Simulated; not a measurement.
# CsSmF4: what a guessed cell relaxes into, part 4 of 4

The task: take a trial cell of CsSmF4 to zero force and stress.

DFT PBE, scalar-relativistic, plane waves, PAW; 4f electrons in the core of a trivalent norm-conserving potential.

**5. Changing settings: ecutwfc 700 eV**

Input file input.yaml:

```yaml
crystal:
  lattice:
    - [0.0, 3.5331464323, 3.5331464323]
    - [3.5331464323, 0.0, 3.5331464323]
    - [3.5331464323, 3.5331464323, 0.0]
  atoms:
    - { symbol: Cs, position: [0.0, 0.0, 0.0] }
    - { symbol: Sm, position: [0.25, 0.25, 0.25] }
    - { symbol: F, position: [0.6235635262, 0.6235635262, 0.1293094214] }
    - { symbol: F, position: [0.6235635262, 0.1293094214, 0.6235635262] }
    - { symbol: F, position: [0.1293094214, 0.6235635262, 0.6235635262] }
    - { symbol: F, position: [0.6235635262, 0.6235635262, 0.6235635262] }
basis:
  ecutwfc: "700 eV"
kpoints:
  mp_grid: { grid: [8, 8, 8] }
hamiltonian:
  xc: pbe
  pseudopotentials:
    kind: paw
    paw: { Sm: "pseudopotentials/pbe/nc/lanthanide_3plus/Sm.nc.paw" }
scf:
  occupations: { method: gaussian, width: 0.02 }
output:
  forces: true
  eigenvalues: true
  stress: true
```

Run with:

```console
> dft run input.yaml --threads 1 --pin off --max-ram 2560MiB --backend cpu --events-out ev --progress --plain --runs-dir out
```

What it wrote (excerpt; [...] marks lines left out):

```text
Warning: RAYON_NUM_THREADS=1 ignored (pool sized by the plan → 1); use --threads N
Sm: read from a norm-conserving record beside PAW files; such a site has no one-centre terms, and under a hybrid no exact exchange with its core (scaled_semilocal), whatever hamiltonian.pseudopotentials.frozen_core_exchange says
[...]
Pseudopotentials: kind: paw
Pseudopotential: Cs, paw, valence charge 9, recommended cutoff 420 eV (normal), Cs.paw
[...]
  atom   3  F      0.00001711     0.00001711    -0.00001711
  atom   4  F      0.00001711    -0.00001711     0.00001711
  atom   5  F     -0.00001711     0.00001711     0.00001711
  atom   6  F     -0.00001711    -0.00001711    -0.00001711
[...]
--- Stress (GPa, compression-positive) ---
       -0.000483      -0.000000       0.000000
       -0.000000      -0.000483      -0.000000
        0.000000      -0.000000      -0.000483
  P = ⅓ Tr σ = -0.0005 GPa (-0.005 kbar)
--- Band table (eV; the first three rows and the last of 29) ---
[...]
```

Run time: 39 s. Hardware: 1 thread of Intel Xeon at 2.50GHz (Skylake/Cascade Lake), shared host; peak memory 0.45 GiB.

| run | ending | energy change | pressure (GPa) | gap (eV) | force (eV/Å) | cycles | time |
| --- | --- | --- | --- | --- | --- | --- | --- |
| step 4 | converged | 0 | 0.0 | 1.88 | 0.00 | - | 2.3 min |
| variant | converged | 0.0 meV/atom | 0.0 | 1.88 | 0.00 | 10 | 39 s |

Changing the cutoff leaves the energy as it was (0.0 meV/atom).

**6. Summary of results**

What follows sums up all 4 parts. Changes of volume or cell count from the first structure of part 1.

| quantity | value |
| --- | --- |
| symmetry at the end (tolerance 0.02 Å) | space group F-43m (No. 216) |
| conventional cell | a = 7.066 Å, b = 7.066 Å, c = 7.066 Å, α = 90.00°, β = 90.00°, γ = 90.00° |
| volume | 14.70 Å³/atom |
| energy over the elements (uncorrected; H, N, O, F and Cl as molecules) | -2.03 eV/atom |
| gap on the mesh | 1.88 eV |

In words: The space group F-43m (No. 216) is kept, and the volume per atom shrinks by 29.5 % from the first guess. A negative formation energy is needed for stability but isn't enough; other structures and compounds were not set against it here. No finished test with a distortion of lower symmetry is shown, so the end may be a saddle point. These runs have no spin-orbit coupling; with Sm it would split and shift bands. The lanthanide's 4f electrons sit in the core of its potential, so it is trivalent by construction and shows no f bands or moments.
